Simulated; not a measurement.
# ZrGeSe: element swaps in one structure, part 2 of 3

What happens to the structure of ZrGeSe under Se → As, Zr → Nb? Each swap replaces an element on all its sites; cell and atoms are relaxed again.

DFT r2SCAN, scalar-relativistic, plane waves, PAW. The steps go on from the part before.

**4. Rough relaxation on the coarse mesh (NbGeAs)**

input.yaml

```yaml
crystal:
  lattice:
    - [3.6455217977, 0.0, 0.0]
    - [0.0, 3.6455217977, 0.0]
    - [0.0, 0.0, 8.2105071332]
  atoms:
    - { symbol: Nb, position: [0.0, 0.5, 0.2607772331] }
    - { symbol: Nb, position: [0.5, 0.0, 0.7392227669] }
    - { symbol: Ge, position: [0.0, 0.0, 0.0] }
    - { symbol: Ge, position: [0.5, 0.5, 0.0] }
    - { symbol: As, position: [0.0, 0.5, 0.6228517987] }
    - { symbol: As, position: [0.5, 0.0, 0.3771482013] }
basis:
  ecutwfc: 500
kpoints:
  mp_grid: { grid: [6, 6, 4] }
hamiltonian:
  xc: r2scan
scf:
  occupations: { method: gaussian, width: 0.1 }
output:
  forces: true
  stress: true
  eigenvalues: true
relax:
  adjacent_minimum: "off"
  f_tol: 0.05
  max_steps: 60
  cell: { stress_tol: 0.5 }
```

Command:

```bash
dft run input.yaml --threads 1 --pin off --max-ram 2560MiB --backend cpu --events-out ev --progress --plain --runs-dir out
```

Log:

```text
Warning: RAYON_NUM_THREADS=1 ignored (pool sized by the plan → 1); use --threads N
Engine: dft, aarch64-unknown-linux-gnu
Pseudopotentials: kind: paw
Pseudopotential: Nb, paw, valence charge 13, recommended cutoff 500 eV (meta_gga), Nb.paw
Pseudopotential: Ge, paw, valence charge 14, recommended cutoff 500 eV (meta_gga), Ge.paw
Pseudopotential: As, paw, valence charge 15, recommended cutoff 500 eV (meta_gga), As.paw
Functional definition: r2SCAN
  parameter k0 = 0.174
  parameter k1 = 0.065
  parameter a1 = 4.9479
  exchange = r2scan_x(k0 = k0, k1 = k1, a1 = a1)
  correlation = r2scan_c
Crystal: 6 atoms, lattice volume = 109.116 Å³
Basis set: ecut = 500 eV, 2789 PW (Γ), exchange–correlation on 108×108×240 points (64 copies of the dense FFT grid, shifted against one another)
Bands: 51, of which v1, the nominal top of the filled ones, is band 42 counted from 1 (41 counted from 0)
Symmetry: 16 space group operations
Space group: P4/nmm (ITA 129), of the structure as read, at distance tolerance 4.8e-5 Å
k-points: 30 of 144
Non-local potential: Nb, projectors of the file, l = 0: 3, l = 1: 2, l = 2: 2, l = 3: 1
Non-local potential: Ge, projectors of the file, l = 0: 2, l = 1: 2, l = 2: 3, l = 3: 1
Non-local potential: As, projectors of the file, l = 0: 2, l = 1: 2, l = 2: 3, l = 3: 1
PAW form: soft (Blöchl's): semilocal exchange-correlation on the pseudo side does not see the compensation charge
PAW frozen core: Nb, regenerated for the run's functional (the file was generated under x = pbe(κ = 0.804, μ = 0.2195149727645171), c = pbe(β = 0.06672455060314922))
PAW frozen core: Ge, regenerated for the run's functional (the file was generated under x = pbe(κ = 0.804, μ = 0.2195149727645171), c = pbe(β = 0.06672455060314922))
PAW frozen core: As, regenerated for the run's functional (the file was generated under x = pbe(κ = 0.804, μ = 0.2195149727645171), c = pbe(β = 0.06672455060314922))
PAW one-centre angular grid: Nb, 590 points (default); XC on 160 Gauss nodes
PAW one-centre angular grid: Ge, 590 points (default); XC on 160 Gauss nodes
PAW one-centre angular grid: As, 590 points (default); XC on 160 Gauss nodes
Initial density: superposition of atomic densities (neutral atoms: chi_scale 0, normalization atom), corrected by the library's trained network
Initial wavefunctions: pseudopotential atomic-orbital guess
Functional: x = r2scan, c = r2scan; τ floored in thin density (d = 2e-4 eV/Å³)
SCF iter   1: F=—  HF=-27464.974305 eV  |F-HF|=—  |Δ(HF+E_count)|=         —  Δρ=1.26e-2  dr2=3.23e-1  dr2_τ=4.62e-2  ethr=1.77e-3  ⟨swp⟩=6.3  Hψ=5186  notcnv=0
preconditioner: auto → Kerker (q_TF=auto, 2.612 Å⁻¹)  [metal: Δε(μ)=0.071 eV  Ē_g=7.650 eV  σ=0.100 eV  W_gap=0.36  n_scr=38 (ndim 8)  ℏωp=18.8 eV  f_vac=0.000  D(μ)=2.49/eV (n_scr^D=16)]
SCF iter   2: F=—  HF=-27464.998111 eV  |F-HF|=—  |Δ(HF+E_count)|=   2.38e-2  Δρ=4.72e-3  dr2=1.66e-2  dr2_τ=8.90e-3  ethr=3.84e-4  ⟨swp⟩=2.8  Hψ=2985  notcnv=0  defer=71
SCF iter   3: F=—  HF=-27465.004536 eV  |F-HF|=—  |Δ(HF+E_count)|=   6.42e-3  Δρ=2.82e-3  dr2=5.90e-3  dr2_τ=1.99e-4  ethr=1.98e-5  ⟨swp⟩=2.9  Hψ=2686  notcnv=0  defer=71
SCF iter   4: F=—  HF=-27465.007314 eV  |F-HF|=—  |Δ(HF+E_count)|=   2.78e-3  Δρ=6.80e-4  dr2=6.49e-4  dr2_τ=2.99e-5  ethr=7.02e-6  ⟨swp⟩=2.6  Hψ=2374  notcnv=0  defer=71
SCF iter   5: F=—  HF=-27465.007446 eV  |F-HF|=—  |Δ(HF+E_count)|=   1.32e-4  Δρ=2.55e-4  dr2=1.01e-4  dr2_τ=2.07e-6  ethr=7.73e-7  ⟨swp⟩=2.1  Hψ=2627  notcnv=0  defer=71
SCF iter   6: F=—  HF=-27465.007485 eV  |F-HF|=—  |Δ(HF+E_count)|=   3.90e-5  Δρ=7.73e-5  dr2=1.27e-5  dr2_τ=1.31e-7  ethr=1.21e-7  ⟨swp⟩=2.0  Hψ=2173  notcnv=0  defer=71
SCF iter   7: F=—  HF=-27465.007480 eV  |F-HF|=—  |Δ(HF+E_count)|=   4.81e-6  Δρ=4.67e-5  dr2=2.82e-6  dr2_τ=5.19e-8  ethr=1.51e-8  ⟨swp⟩=2.0  Hψ=2657  notcnv=0  defer=71
SCF iter   8: F=—  HF=-27465.007482 eV  |F-HF|=—  |Δ(HF+E_count)|=   1.67e-6  Δρ=1.00e-5  dr2=4.19e-7  dr2_τ=6.13e-9  ethr=3.36e-9  ⟨swp⟩=2.0  Hψ=2183  notcnv=0  defer=71
SCF iter   9: F=-27465.007482 eV  HF=-27465.007482 eV  |F-HF|=1.47e-8  |Δ(HF+E_count)|=   2.59e-8  Δρ=3.39e-6  dr2=3.62e-8  dr2_τ=1.91e-10  ethr=1.19e-10  ⟨swp⟩=9.0  Hψ=5530  notcnv=0
SCF 1 converged in 9 iterations: F = -27465.007482 eV  dr2 = 3.62e-8
relax step   1: F+E_penalty+E_count = -27465.00748171 eV  Δ(F+E_penalty+E_count) = +0.000e0 eV  max|allowed force component| = 7.046e-1 eV/Å  Δτ_max = 0.0000 Å  P = -7.744 GPa  Ω = 109.116 Å³  (9 SCF iters, dr2 threshold 1.00e-7 eV, accepted)
Crystal: 6 atoms, lattice volume = 99.351 Å³
Basis set: ecut = 500 eV, 2565 PW (Γ), exchange–correlation on 108×108×240 points (64 copies of the dense FFT grid, shifted against one another)
Initial density: handed on by an earlier stage of this run
Initial wavefunctions: those handed on with the density
iter 1 solved again at ethr=6.12e-4 eV; its pass at ethr=3.10e-3 eV (dr2=5.14e-1 eV) is discarded
SCF iter   1: F=—  HF=-27464.890290 eV  |F-HF|=—  |Δ(HF+E_count)|=         —  Δρ=1.28e-2  dr2=5.13e-1  dr2_τ=4.32e-1  ethr=6.12e-4  ⟨swp⟩=1.0  Hψ=6791  notcnv=0
preconditioner: auto → Kerker (q_TF=auto, 2.653 Å⁻¹)  [metal: Δε(μ)=0.050 eV  Ē_g=8.183 eV  σ=0.100 eV  W_gap=0.27  n_scr=38 (ndim 8)  ℏωp=19.7 eV  f_vac=0.000  D(μ)=2.12/eV (n_scr^D=16)]
SCF iter   2: F=—  HF=-27465.226132 eV  |F-HF|=—  |Δ(HF+E_count)|=   3.36e-1  Δρ=6.98e-3  dr2=1.69e-1  dr2_τ=3.56e-3  ethr=6.11e-4  ⟨swp⟩=2.0  Hψ=2175  notcnv=0
SCF iter   3: F=—  HF=-27465.216087 eV  |F-HF|=—  |Δ(HF+E_count)|=   1.00e-2  Δρ=3.15e-3  dr2=4.65e-2  dr2_τ=2.13e-3  ethr=2.01e-4  ⟨swp⟩=1.9  Hψ=1702  notcnv=0
SCF iter   4: F=—  HF=-27465.211941 eV  |F-HF|=—  |Δ(HF+E_count)|=   4.15e-3  Δρ=9.92e-4  dr2=1.67e-3  dr2_τ=6.04e-5  ethr=5.53e-5  ⟨swp⟩=1.7  Hψ=1844  notcnv=0  defer=1
SCF iter   5: F=—  HF=-27465.211970 eV  |F-HF|=—  |Δ(HF+E_count)|=   2.90e-5  Δρ=6.00e-4  dr2=4.95e-4  dr2_τ=5.91e-6  ethr=1.99e-6  ⟨swp⟩=2.0  Hψ=2679  notcnv=0  defer=1
SCF iter   6: F=—  HF=-27465.212087 eV  |F-HF|=—  |Δ(HF+E_count)|=   1.17e-4  Δρ=1.60e-4  dr2=3.34e-5  dr2_τ=1.39e-6  ethr=5.90e-7  ⟨swp⟩=2.3  Hψ=2160  notcnv=0  defer=1
SCF iter   7: F=—  HF=-27465.212101 eV  |F-HF|=—  |Δ(HF+E_count)|=   1.39e-5  Δρ=5.59e-5  dr2=3.65e-6  dr2_τ=8.83e-8  ethr=3.98e-8  ⟨swp⟩=2.0  Hψ=2191  notcnv=0  defer=1
SCF iter   8: F=—  HF=-27465.212100 eV  |F-HF|=—  |Δ(HF+E_count)|=   1.14e-6  Δρ=2.64e-5  dr2=1.12e-6  dr2_τ=3.97e-8  ethr=7.14e-10  ⟨swp⟩=8.1  Hψ=6235  notcnv=0
SCF iter   9: F=-27465.212099 eV  HF=-27465.212099 eV  |F-HF|=4.42e-9  |Δ(HF+E_count)|=   9.80e-8  Δρ=8.40e-6  dr2=1.09e-7  dr2_τ=3.10e-9  ethr=7.14e-10  ⟨swp⟩=5.0  Hψ=5245  notcnv=0
SCF 2 converged in 9 iterations: F = -27465.212099 eV  dr2 = 1.09e-7
relax step   2: F+E_penalty+E_count = -27465.21209943 eV  Δ(F+E_penalty+E_count) = -2.046e-1 eV  max|allowed force component| = 5.786e-1 eV/Å  Δτ_max = 0.1459 Å  P = +4.726 GPa  Ω = 99.351 Å³  energy of the carried Pulay correction = +3.685e-3 eV  (9 SCF iters, dr2 threshold 6.00e-7 eV, accepted)
Crystal: 6 atoms, lattice volume = 102.666 Å³
Basis set: ecut = 500 eV, 2637 PW (Γ), exchange–correlation on 108×108×240 points (64 copies of the dense FFT grid, shifted against one another)
iter 1 solved again at ethr=1.73e-4 eV; its pass at ethr=3.10e-3 eV (dr2=1.45e-1 eV) is discarded
SCF iter   1: F=—  HF=-27465.197454 eV  |F-HF|=—  |Δ(HF+E_count)|=         —  Δρ=6.14e-3  dr2=1.46e-1  dr2_τ=1.10e-1  ethr=1.73e-4  ⟨swp⟩=1.0  Hψ=6999  notcnv=0
preconditioner: auto → Resta (q_TF=auto, 2.639 Å⁻¹)  ε∞=6.9  [insulator: Δε(μ)=0.198 eV  Ē_g=7.972 eV  σ=0.100 eV  W_gap=0.81  n_scr=38 (ndim 8)  ℏωp=19.4 eV  f_vac=0.000  D(μ)=1.01/eV (n_scr^D=2)  ε∞_Penn≈6.9]
SCF iter   2: F=—  HF=-27465.286507 eV  |F-HF|=—  |Δ(HF+E_count)|=   8.91e-2  Δρ=2.69e-3  dr2=1.14e-2  dr2_τ=1.18e-3  ethr=1.73e-4  ⟨swp⟩=2.0  Hψ=2177  notcnv=0
SCF iter   3: F=—  HF=-27465.285994 eV  |F-HF|=—  |Δ(HF+E_count)|=   5.12e-4  Δρ=1.43e-3  dr2=2.06e-3  dr2_τ=2.45e-4  ethr=1.35e-5  ⟨swp⟩=2.5  Hψ=2368  notcnv=0
SCF iter   4: F=—  HF=-27465.286227 eV  |F-HF|=—  |Δ(HF+E_count)|=   2.32e-4  Δρ=5.79e-4  dr2=3.04e-4  dr2_τ=1.82e-5  ethr=2.46e-6  ⟨swp⟩=2.2  Hψ=2015  notcnv=0
SCF iter   5: F=—  HF=-27465.286350 eV  |F-HF|=—  |Δ(HF+E_count)|=   1.23e-4  Δρ=1.22e-4  dr2=1.10e-5  dr2_τ=8.36e-7  ethr=3.62e-7  ⟨swp⟩=2.0  Hψ=2399  notcnv=0
SCF iter   6: F=—  HF=-27465.286352 eV  |F-HF|=—  |Δ(HF+E_count)|=   2.62e-6  Δρ=5.03e-5  dr2=1.82e-6  dr2_τ=1.28e-7  ethr=1.31e-8  ⟨swp⟩=2.0  Hψ=2726  notcnv=0
SCF iter   7: F=-27465.286354 eV  HF=-27465.286354 eV  |F-HF|=3.11e-8  |Δ(HF+E_count)|=   1.35e-6  Δρ=1.63e-5  dr2=2.79e-7  dr2_τ=1.20e-8  ethr=7.14e-10  ⟨swp⟩=5.4  Hψ=6004  notcnv=0
SCF 3 converged in 7 iterations: F = -27465.286354 eV  dr2 = 2.79e-7
relax step   3: F+E_penalty+E_count = -27465.28635368 eV  Δ(F+E_penalty+E_count) = -7.425e-2 eV  max|allowed force component| = 1.585e-1 eV/Å  Δτ_max = 0.0545 Å  P = -0.550 GPa  Ω = 102.666 Å³  energy of the carried Pulay correction = +2.396e-3 eV  (7 SCF iters, dr2 threshold 6.00e-7 eV, accepted)
Crystal: 6 atoms, lattice volume = 102.203 Å³
iter 1 solved again at ethr=1.37e-6 eV; its pass at ethr=3.10e-3 eV (dr2=1.15e-3 eV) is discarded
SCF iter   1: F=—  HF=-27465.287134 eV  |F-HF|=—  |Δ(HF+E_count)|=         —  Δρ=1.22e-3  dr2=1.33e-3  dr2_τ=5.87e-3  ethr=1.37e-6  ⟨swp⟩=2.4  Hψ=6211  notcnv=0
preconditioner: auto → Resta (q_TF=auto, 2.641 Å⁻¹)  ε∞=6.9  [insulator: Δε(μ)=0.174 eV  Ē_g=7.998 eV  σ=0.100 eV  W_gap=0.72  n_scr=38 (ndim 8)  ℏωp=19.4 eV  f_vac=0.000  D(μ)=1.03/eV (n_scr^D=2)  ε∞_Penn≈6.9]
SCF iter   2: F=—  HF=-27465.291787 eV  |F-HF|=—  |Δ(HF+E_count)|=   4.65e-3  Δρ=6.70e-4  dr2=3.78e-4  dr2_τ=1.86e-5  ethr=1.37e-6  ⟨swp⟩=2.0  Hψ=2791  notcnv=0
SCF iter   3: F=—  HF=-27465.291826 eV  |F-HF|=—  |Δ(HF+E_count)|=   3.85e-5  Δρ=2.88e-4  dr2=1.06e-4  dr2_τ=1.66e-5  ethr=4.50e-7  ⟨swp⟩=2.0  Hψ=1944  notcnv=0
SCF iter   4: F=—  HF=-27465.291827 eV  |F-HF|=—  |Δ(HF+E_count)|=   1.06e-6  Δρ=8.27e-5  dr2=6.20e-6  dr2_τ=5.97e-7  ethr=1.26e-7  ⟨swp⟩=2.2  Hψ=2129  notcnv=0
SCF iter   5: F=—  HF=-27465.291830 eV  |F-HF|=—  |Δ(HF+E_count)|=   2.88e-6  Δρ=4.26e-5  dr2=1.38e-6  dr2_τ=7.00e-8  ethr=7.38e-9  ⟨swp⟩=2.1  Hψ=2322  notcnv=0
SCF iter   6: F=-27465.291831 eV  HF=-27465.291830 eV  |F-HF|=3.67e-8  |Δ(HF+E_count)|=   8.96e-7  Δρ=1.44e-5  dr2=1.54e-7  dr2_τ=1.19e-8  ethr=7.14e-10  ⟨swp⟩=5.1  Hψ=5523  notcnv=0
SCF 4 converged in 6 iterations: F = -27465.291831 eV  dr2 = 1.54e-7
relax step   4: F+E_penalty+E_count = -27465.29183052 eV  Δ(F+E_penalty+E_count) = -5.477e-3 eV  max|allowed force component| = 2.659e-2 eV/Å  Δτ_max = 0.0145 Å  P = +0.104 GPa  Ω = 102.203 Å³  energy of the carried Pulay correction = +2.574e-3 eV  (6 SCF iters, dr2 threshold 6.00e-7 eV, accepted)
Initial wavefunctions: pseudopotential atomic-orbital guess (no wavefunctions were taken with the density)
iter 1 solved again at ethr=7.11e-8 eV; its pass at ethr=3.10e-3 eV (dr2=5.97e-5 eV) is discarded
SCF iter   1: F=—  HF=-27465.289501 eV  |F-HF|=—  |Δ(HF+E_count)|=         —  Δρ=1.25e-4  dr2=1.85e-6  dr2_τ=1.97e-5  ethr=7.11e-8  ⟨swp⟩=3.9  Hψ=9303  notcnv=0
preconditioner: auto → Resta (q_TF=auto, 2.641 Å⁻¹)  ε∞=6.9  [insulator: Δε(μ)=0.177 eV  Ē_g=7.997 eV  σ=0.100 eV  W_gap=0.73  n_scr=38 (ndim 8)  ℏωp=19.4 eV  f_vac=0.000  D(μ)=1.04/eV (n_scr^D=2)  ε∞_Penn≈6.9]
SCF iter   2: F=—  HF=-27465.289502 eV  |F-HF|=—  |Δ(HF+E_count)|=   1.56e-6  Δρ=6.94e-5  dr2=8.12e-7  dr2_τ=5.95e-7  ethr=2.20e-9  ⟨swp⟩=2.0  Hψ=2788  notcnv=0
SCF iter   3: F=—  HF=-27465.289503 eV  |F-HF|=—  |Δ(HF+E_count)|=   9.54e-7  Δρ=2.00e-5  dr2=8.68e-8  dr2_τ=6.36e-8  ethr=9.67e-10  ⟨swp⟩=2.0  Hψ=2330  notcnv=0
SCF iter   4: F=-27465.289503 eV  HF=-27465.289503 eV  |F-HF|=2.18e-9  |Δ(HF+E_count)|=   6.63e-8  Δρ=2.88e-6  dr2=5.85e-9  dr2_τ=1.36e-9  ethr=7.14e-12  ⟨swp⟩=3.5  Hψ=6665  notcnv=0
SCF 5 converged in 4 iterations: F = -27465.289503 eV  dr2 = 5.85e-9
relax step   5: F+E_penalty+E_count = -27465.28950318 eV  Δ(F+E_penalty+E_count) = +2.327e-3 eV  max|allowed force component| = 2.661e-2 eV/Å  Δτ_max = 0.0000 Å  P = +0.093 GPa  Ω = 102.203 Å³  stress off target by 1.00e-1 GPa  SCF on the basis re-selected at this cell (its energy is not comparable with the rows above)  (4 SCF iters)
basis re-selected at this cell: Δ(F+E_penalty+E_count) = +2.327e-3 eV, ΔP = -0.010 GPa vs the last step (what re-selecting the basis moved, of the pressure what is left beyond the Pulay correction that the steps carried, after the strain that the cell walked since its last selection, with what the two solves' SCF thresholds leave and, on support functions, any second-order correction that the steps lacked; it is no measure of the basis error at this ecutwfc). This SCF's stress stands 1.00e-1 GPa from its target on what of the cell is left free (relax.cell.stress_tol is 5.00e-1 GPa) and its largest allowed force component is 2.66e-2 eV/Å (relax.f_tol is 5.00e-2 eV/Å): within both
SCF converged after 4 iterations
Free energy (F): -27465.289503 eV
Harris-Foulkes:  -27465.289503 eV  (|F-HF|=2.18e-9)
Internal energy: -27465.284319 eV  (E = F + TS)
E sigma→0 (E₀):  -27465.286911 eV
Entropy (-TS):   -0.005184 eV (-0.864 meV/atom)
Fermi energy:    15.534569 eV
--- Per-component energies (eV) ---
  E_band       = -706.822020
  E_kinetic    = 1219.502858
  E_local      = -8372.896672  (includes V_loc(G=0)·N_el)
  E_nonlocal   = -259.427784
  E_hartree    = 3936.370320
  E_xc         = -629.640059
  E_vxc        = -782.462920  (∫ρ·V_xc dr)
  E_paw        = -13945.798549  (= ΣΔE_a)
  E_vpaw       = -430.126544  (= ΣTr[D̂ρ^β])
  E_aug_tail   = 0.000028  (compensation charges beyond the density's cutoff)
  E_vtau       = 45.845134  (kinetic-family band-sum trace: ∫τ·v_τ [+ j·A + Jᵃ·Aᵃ] dr)
  E_ewald      = -9407.923252
  E_core_change = -5.471208  (= ΣΔE_core)
  E_smearing   = -0.005184  (= −TS)
  E_closure    = -0.000000  (closes the sum)
  Σ components = -27465.289503   (vs F -27465.289503, Δ=0.00e0)
--- Forces (eV/Å), atoms counted from 1 ---
  atom   1  Nb    -0.00000000     0.00000000    -0.01815612
  atom   2  Nb     0.00000000    -0.00000000     0.01815612
  atom   3  Ge    -0.00000000     0.00000000    -0.00000000
  atom   4  Ge     0.00000000    -0.00000000     0.00000000
  atom   5  As    -0.00000000    -0.00000000    -0.02660888
  atom   6  As     0.00000000     0.00000000     0.02660888
  max |Σ_I F_I| component: 2.17e-19 eV/Å
--- Stress (GPa, compression-positive) ---
        0.100047       0.000000      -0.000000
        0.000000       0.100047       0.000000
       -0.000000       0.000000       0.079940
  P = ⅓ Tr σ = 0.0933 GPa (0.933 kbar)
--- Band table (eV; the first three rows and the last of 30) ---
  k-point 0: bands = ["-41.7137", "-41.7129", "-20.9390", "-20.9274", "-20.9214", "-20.9167", "-20.9161", "-20.9156", "-20.9156", "-20.9011", "-20.9011", "-20.8994", "-17.1020", "-17.0624", "-17.0574", "-17.0574", "-17.0539", "-17.0539", "-10.3478", "-10.2026", "-10.0647", "-10.0233", "-10.0233", "-9.9022", "-9.8893", "-9.8893", "-9.8395", "-9.7729", "1.1045", "2.6050", "4.3190", "10.5086", "10.6609", "11.3127", "11.7885", "11.7885", "12.8701", "13.1471", "13.1471", "15.0509", "15.0509", "15.3332", "15.7575", "16.1009", "16.1218", "16.2497", "17.4559", "17.4559", "19.6258", "19.6258", "19.6670"]
  k-point 1: bands = ["-41.7136", "-41.7130", "-20.9390", "-20.9274", "-20.9214", "-20.9167", "-20.9161", "-20.9156", "-20.9156", "-20.9011", "-20.9011", "-20.8994", "-17.0973", "-17.0670", "-17.0578", "-17.0578", "-17.0535", "-17.0535", "-10.3478", "-10.2026", "-10.0646", "-10.0233", "-10.0233", "-9.9022", "-9.8893", "-9.8893", "-9.8395", "-9.7729", "1.2550", "2.2562", "4.5966", "9.6599", "11.3415", "11.7387", "11.8723", "11.8723", "12.7766", "12.9021", "12.9021", "15.3503", "15.4083", "15.4083", "15.6097", "15.9411", "16.1366", "16.2341", "17.3001", "17.3001", "19.1704", "19.4811", "19.4811"]
  k-point 2: bands = ["-41.7134", "-41.7132", "-20.9390", "-20.9274", "-20.9214", "-20.9167", "-20.9161", "-20.9156", "-20.9156", "-20.9011", "-20.9011", "-20.8994", "-17.0903", "-17.0740", "-17.0582", "-17.0582", "-17.0531", "-17.0531", "-10.3478", "-10.2026", "-10.0646", "-10.0232", "-10.0232", "-9.9022", "-9.8893", "-9.8893", "-9.8395", "-9.7729", "1.6400", "1.7185", "4.8358", "9.2814", "11.3727", "11.9934", "11.9934", "12.5326", "12.6535", "12.6535", "12.6858", "14.4937", "15.8128", "15.8128", "15.9653", "16.1345", "16.1590", "16.2107", "17.0553", "17.0553", "18.5961", "19.3534", "19.3534"]
  k-point 29: bands = ["-41.6987", "-41.6987", "-20.9360", "-20.9360", "-20.9201", "-20.9201", "-20.9131", "-20.9131", "-20.9026", "-20.9026", "-20.9020", "-20.9020", "-17.1659", "-17.1659", "-17.1638", "-17.1638", "-17.0479", "-17.0479", "-10.1866", "-10.1866", "-10.0405", "-10.0405", "-10.0222", "-10.0222", "-9.8768", "-9.8768", "-9.8344", "-9.8344", "4.3615", "4.3615", "6.6362", "6.6362", "8.6161", "8.6161", "9.6424", "9.6424", "12.7284", "12.7284", "12.7306", "12.7306", "13.0807", "13.0807", "16.9366", "16.9366", "17.6296", "17.6296", "18.6213", "18.6213", "19.2170", "19.2170", "20.6808"]
--- Relaxed structure (4 steps of the walk, 4 accepted, 1 SCFs on fresh bases) ---
  F+E_penalty+E_count = -27465.28950318 eV   max|allowed force component| = 2.661e-2 eV/Å   (the final SCF, on the basis selected at the relaxed cell)
  cell:  # Å, volume = 102.2031 Å³
    - [3.588072868907585, 1.3407153992122021e-33, 1.267250613418251e-33]
    - [-2.332477475341776e-33, 3.588072868907585, -8.815662898929547e-34]
    - [4.1777762564291036e-33, -1.9854788184564868e-33, 7.938555313178083]
  atoms:
    - { symbol: Nb, position: [-4.8957876911883025e-33, 0.5, 0.26167705159194854] }
    - { symbol: Nb, position: [0.5, -1.2657192617361142e-34, 0.7383229484080517] }
    - { symbol: Ge, position: [1.0323175641620093e-33, 2.9606824470175168e-34, 7.042697232680789e-19] }
    - { symbol: Ge, position: [0.5, 0.5, 7.0426972326808e-19] }
    - { symbol: As, position: [4.2173905808038915e-33, 0.5, 0.6099458093052376] }
    - { symbol: As, position: [0.5, -1.5298693685332158e-34, 0.39005419069476244] }
```

It took 2.1 min on 1 thread of Arm Neoverse V1, shared host; peak memory 0.66 GiB.

Step by step:

| step | E - E(step 1) (eV/cell) | largest force component (eV/Å) | pressure (GPa) | volume (Å³) |
| --- | --- | --- | --- | --- |
| 1 | 0.0000 | 0.7046 | -7.74 | 109.12 |
| 2 | -0.2046 | 0.5786 | 4.73 | 99.35 |
| 3 | -0.2789 | 0.1585 | -0.55 | 102.67 |
| 4 | -0.2843 | 0.0266 | 0.10 | 102.20 |
| 5 | -0.2820 | 0.0266 | 0.09 | 102.20 |

Step 1 is the start. Step 5 repeats the geometry before it on a plane-wave basis chosen anew for that cell, so its energy need not be comparable with the rows above.

|  | before | after | change |
| --- | --- | --- | --- |
| a (Å) | 3.646 | 3.588 | -1.6 % |
| b (Å) | 3.646 | 3.588 | -1.6 % |
| c (Å) | 8.211 | 7.939 | -3.3 % |
| volume (Å³/atom) | 18.19 | 17.03 | -6.3 % |
| shortest distance (Å) | 2.578 | 2.537 | -1.6 % |
| space group (0.01 Å) | P4/nmm | P4/nmm | same |

The run keeps the 16 symmetry operations of the start, so it could not have lowered the symmetry.

(Continued in part 3 of 3.)
